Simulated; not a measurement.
# Te2Mo: Al on a Mo site, part 3 of 4

Aim: put Al on a Mo site into a supercell of Te2Mo (P-6m2 host), relax it, and see where its spin, its levels and any extra charge sit.

DFT PBE, scalar-relativistic, plane waves, PAW.

## 5. Energy-resolved densities of the defect cell

input.yaml

```yaml
crystal:
  lattice:
    - [7.120464, 12.333008, 0.0]
    - [14.24093, 0.0, 0.0]
    - [1.780116, 3.083252, -17.524058]
  atoms:
    - { symbol: Te, position: [0.8930383368, 0.415774444, 0.1057126076] }
    - { symbol: Te, position: [0.13850454, 0.4157535738, 0.1057818247] }
    - { symbol: Te, position: [0.1414865036, 0.1669063358, 0.1005925768] }
    - { symbol: Te, position: [0.3891481815, 0.9196683067, 0.1057144843] }
    - { symbol: Te, position: [0.6401105263, 0.9173796316, 0.1023775652], spin: 0.01 }
    - { symbol: Te, position: [0.8915525631, 0.9173800621, 0.1023695475], spin: 0.01 }
    - { symbol: Te, position: [0.1385090057, 0.9196795038, 0.1057682793] }
    - { symbol: Te, position: [0.6405236686, 0.6664588125, 0.1028598798], spin: -0.01 }
    - { symbol: Te, position: [0.8915722344, 0.665903612, 0.1023286302], spin: 0.01 }
    - { symbol: Te, position: [0.1419200405, 0.6663855205, 0.1027227829], spin: -0.01 }
    - { symbol: Te, position: [0.387710859, 0.4133194405, 0.1015279772], spin: 0.01 }
    - { symbol: Te, position: [0.6483303418, 0.4134116099, 0.1015547713], spin: 0.01 }
    - { symbol: Te, position: [0.3890613714, 0.1651768434, 0.1057720167] }
    - { symbol: Te, position: [0.6404866549, 0.1678456698, 0.1027412717], spin: -0.01 }
    - { symbol: Te, position: [0.8930125998, 0.1651578156, 0.105824674] }
    - { symbol: Te, position: [0.3878782175, 0.6738497426, 0.1014836932], spin: 0.01 }
    - { symbol: Te, position: [0.6988817774, 0.4135135921, 0.8985087198], spin: 0.01 }
    - { symbol: Te, position: [0.9458934522, 0.4157595801, 0.894168655] }
    - { symbol: Te, position: [0.9459301099, 0.1651690162, 0.8940641066] }
    - { symbol: Te, position: [0.1914226894, 0.9196845609, 0.8941071426] }
    - { symbol: Te, position: [0.4420223248, 0.9196555273, 0.8941613519] }
    - { symbol: Te, position: [0.6913338792, 0.9173863437, 0.8974857835], spin: 0.01 }
    - { symbol: Te, position: [0.9427660315, 0.9174024732, 0.8974973428], spin: 0.01 }
    - { symbol: Te, position: [0.4386295429, 0.6738281887, 0.898412391], spin: 0.01 }
    - { symbol: Te, position: [0.6919750438, 0.6664563533, 0.897024195], spin: -0.01 }
    - { symbol: Te, position: [0.9427584885, 0.6659260464, 0.8975117998], spin: 0.01 }
    - { symbol: Te, position: [0.1914470067, 0.41574919, 0.8940583604] }
    - { symbol: Te, position: [0.4385157014, 0.4133599491, 0.8983773758], spin: 0.01 }
    - { symbol: Te, position: [0.1918062435, 0.1668910964, 0.8992747561] }
    - { symbol: Te, position: [0.4419994352, 0.1651692518, 0.8940736538] }
    - { symbol: Te, position: [0.6919063927, 0.1678516418, 0.8971447838], spin: -0.01 }
    - { symbol: Te, position: [0.1933055591, 0.6664194111, 0.8971225326], spin: -0.01 }
    - { symbol: Al, position: [0.4998696952, 0.5001495339, 7.67111e-05], spin: 0.02 }
    - { symbol: Mo, position: [0.7603337336, 0.4992940352, -4.85843e-05], spin: 0.33 }
    - { symbol: Mo, position: [0.7604813934, 0.2409173491, -3.43908e-05], spin: 0.33 }
    - { symbol: Mo, position: [0.0017632554, 0.0020492882, -6.56117e-05] }
    - { symbol: Mo, position: [0.251837978, -0.0035408396, -6.34228e-05], spin: -0.02 }
    - { symbol: Mo, position: [0.4964839842, 0.0020068401, -7.4177e-05] }
    - { symbol: Mo, position: [0.7497280629, 0.000800821, -6.67497e-05], spin: 0.07 }
    - { symbol: Mo, position: [0.2407239259, 0.7606378931, -6.87234e-05], spin: 0.33 }
    - { symbol: Mo, position: [0.4990686559, 0.7605263102, -6.74609e-05], spin: 0.33 }
    - { symbol: Mo, position: [0.7496875325, 0.7499581851, -6.88583e-05], spin: 0.07 }
    - { symbol: Mo, position: [0.0018593383, 0.4966404554, -8.26855e-05] }
    - { symbol: Mo, position: [0.2406395424, 0.4990694927, -8.71591e-05], spin: 0.33 }
    - { symbol: Mo, position: [-0.00379606, 0.2519793431, -6.00262e-05], spin: -0.02 }
    - { symbol: Mo, position: [0.2518942768, 0.2521274968, -7.60358e-05], spin: -0.02 }
    - { symbol: Mo, position: [0.4988526093, 0.2408440244, -7.39303e-05], spin: 0.33 }
    - { symbol: Mo, position: [0.0005800699, 0.7499624326, -7.4308e-05], spin: 0.07 }
magnetization:
  spin_polarized: true
basis:
  ecutwfc: 420
  fft_grid_basis: typed
kpoints:
  mp_grid: { grid: [1, 1, 1] }
hamiltonian:
  xc: pbe
  pseudopotentials: { kind: paw }
scf:
  occupations: { method: gaussian, width: 0.05 }
  n_extra_bands: 19
output:
  forces: true
  stress: false
  eigenvalues: true
  bader: false
  write_density: false
  volumetric_format: npy
  populations: true
  band_densities:
    - { e_range: [-0.77, -0.16] }
    - { e_range: [0.16, 0.77] }
    - { e_range: [0.14, 0.21] }
    - { e_range: [-0.25, -0.14] }
    - { e_range: [0.72, 0.78] }
    - { e_range: [2.31, 2.56] }
  dos:
    e_range: [-30, 8]
    de: 0.02
    method: { smearing: { sigma: 0.03, scheme: gaussian } }
    projected: { site_lists: { Al: [Al], Mo: [Mo], Te: [Te] } }
checkpoint:
  read: start.run
  write: ck
  compress: false
  write_wavefunctions: false
  write_every: 100000
```

Started as:

```bash
$ dft run input.yaml --threads 8 --pin off --max-ram 16384MiB --backend cpu --events-out ev --progress --plain --runs-dir out
```

Output, shortened:

```text
Warning: the band count 382 (scf.n_extra_bands) hosts the net moment |M| = 2.2100 μB (N_el = 725) but caps the reachable moment at 2·n_bands − N_el = 39.0000 μB, below the 437 bands that the automatic rule leaves for it — a moment growing past the seed, or the majority channel's smearing [...]
Warning: checkpoint.read: spin seed differs: saved 733c3c555f6b…, current ec6fc5a4c6ff…; the loaded state replaces the seed-built initial guess (but the starting_ns of a DFT+U solve that opens without the state's occupation matrices), so the run may converge into the producing seed's [...]
Warning: RAYON_NUM_THREADS=8 ignored (pool sized by the plan → 8); use --threads N
[...]
    43     Mo     13.9813     0.4488
    44     Mo     14.0269    -0.0204
    45     Mo     14.0269    -0.0207
    46     Mo     13.9811     0.4492
    47     Mo     14.0250     0.0896
  spilling = 0.004258 (of n_electrons = 725.000000)
--- Band densities, each state counted as filled ---
  window                                       electrons  max residual (eV)  cut levels
  e_range: [-0.77, -0.16]           12.000000 + 9.000000             6.7e-6           0
  e_range: [0.16, 0.77]              1.000000 + 3.000000             3.5e-6           0
  e_range: [0.14, 0.21]              0.000000 + 3.000000             3.5e-6           0
  e_range: [-0.25, -0.14]            5.000000 + 2.000000             3.8e-6           0
  e_range: [0.72, 0.78]              1.000000 + 0.000000             2.8e-6           0
  e_range: [2.31, 2.56]              3.000000 + 3.000000             4.6e-6           0
```

Wall time 2.1 min (8 threads of Arm Neoverse V1, shared host); peak memory 11 GiB.

A state near the Fermi level.

Its character is Mo 4d (75 %) and Te 5p (20 %). The window holds 3 spin-orbitals, empty, all of one spin. The perfect supercell's gap is 1.7 eV at this level.

[end of part 3 of 4]
